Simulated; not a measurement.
# Cs2LiFeC6N6: field gradients as cell or settings change, part 3 of 4

More tests of how the quadrupolar parameters of Cs2LiFeC6N6 respond to changes of cell, atoms or settings. The cell is an entry of the Crystallography Open Database (COD). Its positions were relaxed in an earlier run. Planned: a check of dr2_threshold; a check of algorithm; a check of preconditioner; equal xy, yz and zx shear strains of +4 %, ions relaxed.

DFT, PBE, plane-wave PAW, default files, scalar-relativistic, as far as a step names no other.

### 4 A check on settings: scf.mixing.preconditioner = kerker_dos

File input.yaml:

```yaml
crystal:
  lattice:
    - [0.0, 5.2855, 5.2855]
    - [5.2855, 0.0, 5.2855]
    - [5.2855, 5.2855, 0.0]
  atoms:
    - { symbol: Cs, position: [0.25, 0.25, 0.25] }
    - { symbol: Cs, position: [0.75, 0.75, 0.75] }
    - { symbol: Li, position: [0.5, 0.5, 0.5] }
    - { symbol: Fe, position: [0.0, 0.0, 0.0], spin: 3.0 }
    - { symbol: C, position: [0.8200155972, 0.1799844028, 0.1799844028] }
    - { symbol: C, position: [0.1799844028, 0.8200155972, 0.1799844028] }
    - { symbol: C, position: [0.1799844028, 0.8200155972, 0.8200155972] }
    - { symbol: C, position: [0.8200155972, 0.1799844028, 0.8200155972] }
    - { symbol: C, position: [0.1799844028, 0.1799844028, 0.8200155972] }
    - { symbol: C, position: [0.8200155972, 0.8200155972, 0.1799844028] }
    - { symbol: "N", position: [0.7090416097, 0.2909583903, 0.2909583903] }
    - { symbol: "N", position: [0.2909583903, 0.7090416097, 0.2909583903] }
    - { symbol: "N", position: [0.2909583903, 0.7090416097, 0.7090416097] }
    - { symbol: "N", position: [0.7090416097, 0.2909583903, 0.7090416097] }
    - { symbol: "N", position: [0.2909583903, 0.2909583903, 0.7090416097] }
    - { symbol: "N", position: [0.7090416097, 0.7090416097, 0.2909583903] }
magnetization:
  spin_polarized: true
kpoints:
  mp_grid: { grid: [6, 6, 6] }
scf:
  occupations: { method: fermi_dirac, width: 0.05 }
  mixing: { preconditioner: kerker_dos }
hamiltonian:
  xc: pbe
  pseudopotentials: { kind: paw }
output:
  forces: true
  stress: true
  populations: true
  efg:
    quadrupole_moments_barn: { Cs: -0.00343, Li: -0.0401, Fe: 0.16, "N": 0.02044 }
    contact_densities: true
```

Launch:

```
$ dft run input.yaml --threads 4 --pin off --max-ram 8192MiB --backend cpu --events-out ev --progress --plain --runs-dir out
```

Standard output:

```text
Warning: RAYON_NUM_THREADS=4 ignored (pool sized by the plan → 4); use --threads N
Cs: output.efg is read without spin–orbit coupling, which moves field gradients at and beside such atoms by some per cent and up to a factor of two; PAW files take it under magnetization.noncollinear and magnetization.spin_orbit
Engine: dft, x86_64-unknown-linux-gnu
Pseudopotentials: kind: paw
Pseudopotential: Cs, paw, valence charge 9, recommended cutoff 420 eV (normal), Cs.paw
Pseudopotential: Li, paw, valence charge 3, recommended cutoff 420 eV (normal), Li.paw
Pseudopotential: Fe, paw, valence charge 16, recommended cutoff 420 eV (normal), Fe.paw
Pseudopotential: C, paw, valence charge 4, recommended cutoff 420 eV (normal), C.paw
Pseudopotential: N, paw, valence charge 5, recommended cutoff 420 eV (normal), N.paw
Functional definition: PBE
  parameter kappa = 0.804
  parameter beta = 0.06672455060314922
  exchange = pbe_x(kappa = kappa, mu = beta*pi^2/3)
  correlation = pbe_c(beta = beta)
Crystal: 16 atoms, lattice volume = 295.317 Å³
Basis set: ecut = 420 eV, 5817 PW (Γ), exchange–correlation on 100×100×100 points (8 copies of the dense FFT grid, shifted against one another)
Bands: 63, of which v1, the nominal top of the filled ones, is band 46 counted from 1 (45 counted from 0)
Symmetry: 48 space group operations
Space group: Fm-3m (ITA 225), of the structure as read, at distance tolerance 6.7e-5 Å
Magnetic group: BNS 225.116 (UNI 1618), of the structure as read, at distance tolerance 6.7e-5 Å
k-points: 16 of 216
Non-local potential: Cs, projectors of the file, l = 0: 3, l = 1: 2, l = 2: 2, l = 3: 2
Non-local potential: Li, projectors of the file, l = 0: 3, l = 1: 2, l = 2: 1
Non-local potential: Fe, projectors of the file, l = 0: 3, l = 1: 2, l = 2: 3, l = 3: 1
Non-local potential: C, projectors of the file, l = 0: 2, l = 1: 2, l = 2: 1
Non-local potential: N, projectors of the file, l = 0: 2, l = 1: 2, l = 2: 1
PAW form: soft (Blöchl's): semilocal exchange-correlation on the pseudo side does not see the compensation charge
PAW one-centre angular grid: Cs, 194 points (default); XC on 64 Gauss nodes
PAW one-centre angular grid: Li, 110 points (default); XC on 64 Gauss nodes
PAW one-centre angular grid: Fe, 590 points (default); XC on 64 Gauss nodes
PAW one-centre angular grid: C, 110 points (default); XC on 64 Gauss nodes
PAW one-centre angular grid: N, 110 points (default); XC on 64 Gauss nodes
Initial density: superposition of atomic densities (chi_scale 0.1, normalization cell, long waves kept (reshape's long-wave potential 0.02 eV rms))
Starting moments: Σ|m| = 3 μB on 1 of 16 sites
Initial wavefunctions: pseudopotential atomic-orbital guess
Functional: x = pbe(κ = 0.804, μ = 0.2195149727645171), c = pbe(β = 0.06672455060314922)
spin=Collinear: DOS-adaptive Kerker preconditioning applied to the charge; magnetization (m = ρ↑ − ρ↓) channel mixes plain (no charge-response kernel on spin).
SCF iter   1: F=—  HF=-19843.617874 eV  |F-HF|=—  |Δ(HF+E_count)|=         —  Δρ=6.16e-2 (↑6.16e-2 ↓5.72e-2)  dr2=1.79e1  dr2_m=4.66e0  M=1.000 μB ∫|m|=1.316 μB  β_m=0.30  ethr=3.10e-3  ⟨swp⟩=6.1  Hψ=8505  notcnv=0  defer=50
Mixer restart at iter 1: flushing history
SCF iter   2: F=—  HF=-19840.983174 eV  |F-HF|=—  |Δ(HF+E_count)|=    2.63e0  Δρ=4.41e-2 (↑3.95e-2 ↓4.41e-2)  dr2=1.01e1  dr2_m=2.38e0  M=1.000 μB ∫|m|=1.316 μB  β_m=0.64  ethr=3.10e-3  ⟨swp⟩=3.0  Hψ=3796  notcnv=0  defer=319
SCF iter   3: F=—  HF=-19839.172213 eV  |F-HF|=—  |Δ(HF+E_count)|=    1.81e0  Δρ=1.84e-2 (↑1.84e-2 ↓1.09e-2)  dr2=2.02e0  dr2_m=6.85e-2  M=1.000 μB ∫|m|=1.269 μB  β_m=0.58  ethr=3.10e-3  ⟨swp⟩=4.0  Hψ=3973  notcnv=0  defer=331
SCF iter   4: F=—  HF=-19838.590921 eV  |F-HF|=—  |Δ(HF+E_count)|=   5.81e-1  Δρ=5.00e-3 (↑5.00e-3 ↓4.33e-3)  dr2=7.42e-1  dr2_m=1.03e-3  M=1.000 μB ∫|m|=1.272 μB  β_m=0.70  ethr=2.22e-3  ⟨swp⟩=2.9  Hψ=4131  notcnv=0  defer=294
SCF iter   5: F=—  HF=-19838.514194 eV  |F-HF|=—  |Δ(HF+E_count)|=   7.67e-2  Δρ=6.23e-3 (↑4.85e-3 ↓6.23e-3)  dr2=2.89e-1  dr2_m=2.63e-3  M=1.000 μB ∫|m|=1.286 μB  β_m=0.65  ethr=8.16e-4  ⟨swp⟩=3.0  Hψ=3487  notcnv=0  defer=294
SCF iter   6: F=—  HF=-19838.558718 eV  |F-HF|=—  |Δ(HF+E_count)|=   4.45e-2  Δρ=3.25e-3 (↑2.01e-3 ↓3.25e-3)  dr2=8.94e-2  dr2_m=1.33e-3  M=1.000 μB ∫|m|=1.294 μB  β_m=0.83  ethr=3.18e-4  ⟨swp⟩=3.1  Hψ=4058  notcnv=0  defer=290
SCF iter   7: F=—  HF=-19838.584335 eV  |F-HF|=—  |Δ(HF+E_count)|=   2.56e-2  Δρ=1.09e-3 (↑9.17e-4 ↓1.09e-3)  dr2=1.42e-2  dr2_m=3.51e-5  M=1.000 μB ∫|m|=1.303 μB  β_m=0.91  ethr=9.82e-5  ⟨swp⟩=3.0  Hψ=3776  notcnv=0  defer=290
SCF iter   8: F=—  HF=-19838.590294 eV  |F-HF|=—  |Δ(HF+E_count)|=   5.96e-3  Δρ=8.29e-4 (↑8.03e-4 ↓8.29e-4)  dr2=9.19e-3  dr2_m=2.03e-6  M=1.000 μB ∫|m|=1.301 μB  β_m=0.96  ethr=1.56e-5  ⟨swp⟩=2.0  Hψ=2480  notcnv=0  defer=290
SCF iter   9: F=—  HF=-19838.591351 eV  |F-HF|=—  |Δ(HF+E_count)|=   1.06e-3  Δρ=2.44e-4 (↑2.43e-4 ↓2.44e-4)  dr2=1.06e-3  dr2_m=1.00e-7  M=1.000 μB ∫|m|=1.300 μB  β_m=0.98  ethr=1.01e-5  ⟨swp⟩=2.0  Hψ=3275  notcnv=0  defer=290
SCF iter  10: F=—  HF=-19838.591323 eV  |F-HF|=—  |Δ(HF+E_count)|=   2.80e-5  Δρ=6.46e-5 (↑6.46e-5 ↓6.33e-5)  dr2=1.49e-4  dr2_m=1.32e-8  M=1.000 μB ∫|m|=1.300 μB  β_m=0.98  ethr=1.16e-6  ⟨swp⟩=2.0  Hψ=3034  notcnv=0  defer=290
SCF iter  11: F=—  HF=-19838.591281 eV  |F-HF|=—  |Δ(HF+E_count)|=   4.14e-5  Δρ=5.21e-5 (↑5.21e-5 ↓4.57e-5)  dr2=3.97e-5  dr2_m=3.53e-8  M=1.000 μB ∫|m|=1.300 μB  β_m=0.99  ethr=1.64e-7  ⟨swp⟩=2.4  Hψ=3096  notcnv=0  defer=290
SCF iter  12: F=—  HF=-19838.591276 eV  |F-HF|=—  |Δ(HF+E_count)|=   5.58e-6  Δρ=1.21e-5 (↑1.21e-5 ↓1.15e-5)  dr2=3.19e-6  dr2_m=7.92e-10  M=1.000 μB ∫|m|=1.300 μB  β_m=1.00  ethr=4.36e-8  ⟨swp⟩=2.7  Hψ=3308  notcnv=0  defer=290
SCF iter  13: F=—  HF=-19838.591278 eV  |F-HF|=—  |Δ(HF+E_count)|=   2.49e-6  Δρ=4.52e-6 (↑4.52e-6 ↓4.46e-6)  dr2=4.43e-7  dr2_m=3.55e-11  M=1.000 μB ∫|m|=1.300 μB  β_m=1.00  ethr=3.50e-9  ⟨swp⟩=2.0  Hψ=3035  notcnv=0  defer=290
SCF iter  14: F=—  HF=-19838.591278 eV  |F-HF|=—  |Δ(HF+E_count)|=   1.28e-7  Δρ=3.85e-6 (↑3.11e-6 ↓3.85e-6)  dr2=1.64e-7  dr2_m=7.56e-10  M=1.000 μB ∫|m|=1.300 μB  β_m=0.92  ethr=4.87e-10  ⟨swp⟩=2.0  Hψ=3059  notcnv=0  defer=290
SCF iter  15: F=-19838.591278 eV  HF=-19838.591278 eV  |F-HF|=2.07e-8  |Δ(HF+E_count)|=   2.69e-9  Δρ=1.68e-6 (↑1.36e-6 ↓1.68e-6)  dr2=3.19e-8  dr2_m=8.57e-11  M=1.000 μB ∫|m|=1.300 μB  ethr=1.10e-10  ⟨swp⟩=13.5  Hψ=9426  notcnv=0
SCF 1 converged in 15 iterations: F = -19838.591278 eV  dr2 = 3.19e-8
SCF converged after 15 iterations
Magnetization: 1.0000 μB (46.0000 up, 45.0000 down)
Absolute magnetization: 1.3003 μB (∫|ρ↑−ρ↓|, with the PAW one-centre terms)
Spin contamination: 0.0137 ħ² per cell (⟨S²⟩ above its minimum at these occupations)
Per-site moments (μB) at R_I (Å): [(0.00034491348923136936, 1.551993583848168), (0.0003449134892313517, 1.5519935838481678), (-0.0006543598194422305, 0.9115337781572136), (0.8018213173708784, 0.7848287378245049), (-0.007200863226386625, 0.4839062340182813), (-0.007200863226386614, 0.4839062340182813), (-0.007200863226386598, 0.4839062340182809), (-0.007200863226386624, 0.4839062340182809), (-0.007200863226386619, 0.4839062340182813), (-0.007200863226386594, 0.4839062340182809), (0.012795580636130227, 0.4839062340182813), (0.012795580636130207, 0.4839062340182813), (0.012795580636130188, 0.4839062340182809), (0.01279558063613019, 0.4839062340182809), (0.012795580636130207, 0.4839062340182813), (0.012795580636130177, 0.4839062340182809)]
Free energy (F): -19838.591278 eV
Harris-Foulkes:  -19838.591278 eV  (|F-HF|=2.07e-8)
Internal energy: -19838.518018 eV  (E = F + TS)
E sigma→0 (E₀):  -19838.554648 eV
Entropy (-TS):   -0.073260 eV (-4.579 meV/atom)
Fermi energy:    2.352823 eV
--- Per-component energies (eV) ---
  E_band       = -899.276479
  E_kinetic    = 1945.968449
  E_local      = -8408.321710  (includes V_loc(G=0)·N_el)
  E_nonlocal   = 686.693863
  E_hartree    = 3292.317863
  E_xc         = -1113.613100
  E_vxc        = -1215.439379  (∫ρ·V_xc dr)
  E_paw        = -12870.704146  (= ΣΔE_a)
  E_vpaw       = -492.803433  (= ΣTr[D̂ρ^β])
  E_aug_tail   = 0.001541  (compensation charges beyond the density's cutoff)
  E_ewald      = -3370.860778
  E_smearing   = -0.073260  (= −TS)
  E_closure    = 0.000000  (closes the sum)
  Σ components = -19838.591278   (vs F -19838.591278, Δ=0.00e0)
--- Forces (eV/Å), atoms counted from 1 ---
  atom   1  Cs    -0.00000000    -0.00000000    -0.00000000
  atom   2  Cs    -0.00000000    -0.00000000     0.00000000
  atom   3  Li     0.00000000    -0.00000000    -0.00000000
  atom   4  Fe    -0.00000000    -0.00000000    -0.00000000
  atom   5  C      0.00323835     0.00000000    -0.00000000
  atom   6  C     -0.00000000     0.00323835    -0.00000000
  atom   7  C     -0.00323835    -0.00000000    -0.00000000
  atom   8  C      0.00000000    -0.00323835    -0.00000000
  atom   9  C      0.00000000     0.00000000     0.00323835
  atom  10  C     -0.00000000    -0.00000000    -0.00323835
  atom  11  N     -0.00274528    -0.00000000    -0.00000000
  atom  12  N      0.00000000    -0.00274528     0.00000000
  atom  13  N      0.00274528     0.00000000     0.00000000
  atom  14  N     -0.00000000     0.00274528    -0.00000000
  atom  15  N      0.00000000     0.00000000    -0.00274528
  atom  16  N      0.00000000    -0.00000000     0.00274528
  max |Σ_I F_I| component: 2.69e-17 eV/Å
--- Stress (GPa, compression-positive) ---
        0.516268       0.000000       0.000000
        0.000000       0.516268       0.000000
        0.000000       0.000000       0.516268
  P = ⅓ Tr σ = 0.5163 GPa (5.163 kbar)
--- PAW observables at the nuclei: V_zz in 10²¹ V/m², potentials from the cell's mean, atoms counted from 1 ---
  atom   1  Cs V_zz =    +0.000000   η = 0.0000   by run symmetry: forbidden   C_q = -0.0000 MHz
            electrostatic potential = -9370.712139 V   contact ρ = 1900597.387455 e/Å³   contact ρ_s (e/Å³): all electrons +0.016678, valence +0.014993
  atom   2  Cs V_zz =    +0.000000   η = 0.0000   by run symmetry: forbidden   C_q = -0.0000 MHz
            electrostatic potential = -9370.712139 V   contact ρ = 1900597.387455 e/Å³   contact ρ_s (e/Å³): all electrons +0.016678, valence +0.014993
  atom   3  Li V_zz =    +0.000000   η = 0.0000   by run symmetry: forbidden   C_q = -0.0000 MHz
            electrostatic potential = -167.510017 V   contact ρ = 94.350908 e/Å³   contact ρ_s (e/Å³): all electrons -0.002714, valence -0.002610
  atom   4  Fe V_zz =    +0.000000   η = 0.0000   by run symmetry: forbidden   C_q = +0.0000 MHz
            electrostatic potential = -3197.775718 V   contact ρ = 100583.056768 e/Å³   contact ρ_s (e/Å³): all electrons -0.670367, valence +1.344599
  atom   5  C  V_zz =    -5.141467   η = 0.0000   by run symmetry: allowed
            electrostatic potential = -411.154324 V   contact ρ = 871.104488 e/Å³   contact ρ_s (e/Å³): all electrons -0.145553, valence -0.156277
  atom   6  C  V_zz =    -5.141467   η = 0.0000   by run symmetry: allowed
            electrostatic potential = -411.154324 V   contact ρ = 871.104488 e/Å³   contact ρ_s (e/Å³): all electrons -0.145553, valence -0.156277
  atom   7  C  V_zz =    -5.141467   η = 0.0000   by run symmetry: allowed
            electrostatic potential = -411.154324 V   contact ρ = 871.104488 e/Å³   contact ρ_s (e/Å³): all electrons -0.145553, valence -0.156277
  atom   8  C  V_zz =    -5.141467   η = 0.0000   by run symmetry: allowed
            electrostatic potential = -411.154324 V   contact ρ = 871.104488 e/Å³   contact ρ_s (e/Å³): all electrons -0.145553, valence -0.156277
  atom   9  C  V_zz =    -5.141467   η = 0.0000   by run symmetry: allowed
            electrostatic potential = -411.154324 V   contact ρ = 871.104488 e/Å³   contact ρ_s (e/Å³): all electrons -0.145553, valence -0.156277
  atom  10  C  V_zz =    -5.141467   η = 0.0000   by run symmetry: allowed
            electrostatic potential = -411.154324 V   contact ρ = 871.104488 e/Å³   contact ρ_s (e/Å³): all electrons -0.145553, valence -0.156277
  atom  11  N  V_zz =    -7.576402   η = 0.0000   by run symmetry: allowed   C_q = -3.7445 MHz
            electrostatic potential = -510.689141 V   contact ρ = 1418.220468 e/Å³   contact ρ_s (e/Å³): all electrons +0.016407, valence +0.047813
  atom  12  N  V_zz =    -7.576402   η = 0.0000   by run symmetry: allowed   C_q = -3.7445 MHz
            electrostatic potential = -510.689141 V   contact ρ = 1418.220468 e/Å³   contact ρ_s (e/Å³): all electrons +0.016407, valence +0.047813
  atom  13  N  V_zz =    -7.576402   η = 0.0000   by run symmetry: allowed   C_q = -3.7445 MHz
            electrostatic potential = -510.689141 V   contact ρ = 1418.220468 e/Å³   contact ρ_s (e/Å³): all electrons +0.016407, valence +0.047813
  atom  14  N  V_zz =    -7.576402   η = 0.0000   by run symmetry: allowed   C_q = -3.7445 MHz
            electrostatic potential = -510.689141 V   contact ρ = 1418.220468 e/Å³   contact ρ_s (e/Å³): all electrons +0.016407, valence +0.047813
  atom  15  N  V_zz =    -7.576402   η = 0.0000   by run symmetry: allowed   C_q = -3.7445 MHz
            electrostatic potential = -510.689141 V   contact ρ = 1418.220468 e/Å³   contact ρ_s (e/Å³): all electrons +0.016407, valence +0.047813
  atom  16  N  V_zz =    -7.576402   η = 0.0000   by run symmetry: allowed   C_q = -3.7445 MHz
            electrostatic potential = -510.689141 V   contact ρ = 1418.220468 e/Å³   contact ρ_s (e/Å³): all electrons +0.016407, valence +0.047813
--- Band table (eV; the first three rows and the last of 32) ---
  k-point 0 ↑: bands = ["-84.8843", "-50.9244", "-50.9244", "-50.9244", "-40.1426", "-17.9156", "-17.9010", "-14.3229", "-14.1486", "-14.1486", "-14.1486", "-14.0724", "-14.0724", "-5.7576", "-4.8400", "-4.8400", "-4.8400", "-4.7569", "-4.7569", "-4.7569", "-3.1596", "-3.1596", "-3.1596", "-3.1145", "-3.1145", "-1.9018", "-1.4518", "-1.4518", "-1.4518", "-0.5168", "-0.5168", "-0.5168", "-0.3634", "-0.3634", "-0.1823", "-0.1823", "-0.1823", "0.2003", "0.2003", "0.2003", "0.3494", "0.3494", "0.3494", "1.4051", "1.4051", "1.4051", "6.1125", "6.1125", "6.9005", "6.9005", "6.9005", "7.2834", "7.5370", "7.5370", "7.5370", "8.3059", "8.3059", "8.4940", "8.4940", "8.4940", "9.8260", "10.0044", "10.0044"]
  k-point 1 ↑: bands = ["-84.8843", "-50.9244", "-50.9244", "-50.9244", "-40.1426", "-17.9144", "-17.9018", "-14.3139", "-14.1607", "-14.1437", "-14.1437", "-14.0778", "-14.0778", "-5.7425", "-4.8277", "-4.8277", "-4.8142", "-4.7548", "-4.7548", "-4.7311", "-3.2533", "-3.1980", "-3.1980", "-3.0515", "-3.0515", "-1.8186", "-1.4859", "-1.4424", "-1.4424", "-0.6966", "-0.6966", "-0.5888", "-0.3693", "-0.3693", "-0.2369", "-0.2369", "-0.1533", "0.1808", "0.2088", "0.2088", "0.3137", "0.4840", "0.4840", "1.4342", "1.4477", "1.4477", "6.1206", "6.1206", "6.9728", "6.9789", "6.9789", "7.4584", "7.5629", "7.6146", "7.6146", "8.3639", "8.3639", "8.4790", "8.4790", "8.5654", "9.6753", "9.9100", "9.9100"]
  k-point 2 ↑: bands = ["-84.8843", "-50.9244", "-50.9244", "-50.9244", "-40.1426", "-17.9112", "-17.9039", "-14.2894", "-14.1913", "-14.1304", "-14.1304", "-14.0919", "-14.0919", "-5.7116", "-4.7985", "-4.7985", "-4.7550", "-4.7550", "-4.7507", "-4.6850", "-3.4259", "-3.2266", "-3.2266", "-2.9689", "-2.9689", "-1.6966", "-1.5051", "-1.4256", "-1.4256", "-0.9446", "-0.9446", "-0.7622", "-0.4558", "-0.4558", "-0.2921", "-0.2921", "-0.0760", "0.1491", "0.1907", "0.1907", "0.2233", "0.7041", "0.7041", "1.4903", "1.5237", "1.5237", "6.1317", "6.1317", "7.1486", "7.1899", "7.1899", "7.5356", "7.6960", "7.6960", "7.9785", "8.3788", "8.3788", "8.7279", "8.7279", "8.7326", "9.1763", "9.5434", "9.5434"]
  k-point 15 ↓: bands = ["-83.8967", "-49.9596", "-49.9596", "-49.9596", "-40.1433", "-17.9079", "-17.9055", "-14.2228", "-14.1562", "-14.1187", "-14.1169", "-14.0788", "-14.0492", "-5.6470", "-4.7839", "-4.7696", "-4.7184", "-4.7157", "-4.6841", "-4.6658", "-3.4349", "-3.1303", "-3.0953", "-3.0915", "-2.9707", "-1.5247", "-1.4412", "-1.4284", "-1.1780", "-1.0316", "-1.0153", "-0.9235", "-0.3816", "-0.3084", "-0.2701", "-0.2427", "-0.1567", "-0.0758", "0.0145", "0.2387", "0.6486", "0.6984", "0.7999", "2.2163", "2.3683", "2.4366", "6.4477", "6.5477", "7.3275", "7.5275", "7.8957", "7.9588", "7.9969", "8.0187", "8.1402", "8.1908", "8.3178", "8.5368", "8.8878", "8.9236", "8.9448", "9.2452", "9.3357"]
--- Löwdin populations: 16 sites ---
  site symbol       q [e]    m [muB]
     0     Cs      8.1444    -0.0000
     1     Cs      8.1444    -0.0000
     2     Li      2.3645    -0.0013
     3     Fe     15.3762     0.9277
     4      C      4.1018    -0.0273
     5      C      4.1018    -0.0273
     6      C      4.1018    -0.0273
     7      C      4.1018    -0.0273
     8      C      4.1018    -0.0273
     9      C      4.1018    -0.0273
    10      N      5.2875     0.0395
    11      N      5.2875     0.0395
    12      N      5.2875     0.0395
    13      N      5.2875     0.0395
    14      N      5.2875     0.0395
    15      N      5.2875     0.0395
  spilling = 0.006973 (of n_electrons = 91.000000)
```

Wall time 12 s (4 threads of an x86-64 CPU, shared host); peak memory 1.2 GiB.

At the end: no gap over 0.1 eV on the mesh, largest force 0.003 eV/Å, pressure 0.5 GPa, net moment 1.00 μB.

Against step 1 (V_zz in 10²¹ V/m²):

```csv
site,atoms,"V_zz, PBE relaxed","V_zz, preconditioner kerker_dos","η, PBE relaxed","η, preconditioner kerker_dos","m, PBE relaxed (μB)","m, preconditioner kerker_dos (μB)"
Cs,"1, 2",0.00,0.00,–,–,0.00,0.00
Li,3,0.00,0.00,–,–,0.00,0.00
Fe,4,0.00,0.00,–,–,0.80,0.80
C,"5, 6, 7, …",-5.14,-5.14,0.00,0.00,-0.01,-0.01
N,"11, 12, 13, …",-7.58,-7.58,0.00,0.00,0.01,0.01
```

The sizes of the gradients above 0.15 moved by less than 0.1 % at any site. The free energy stayed within 0.1 meV/atom.

[end of part 3 of 4]
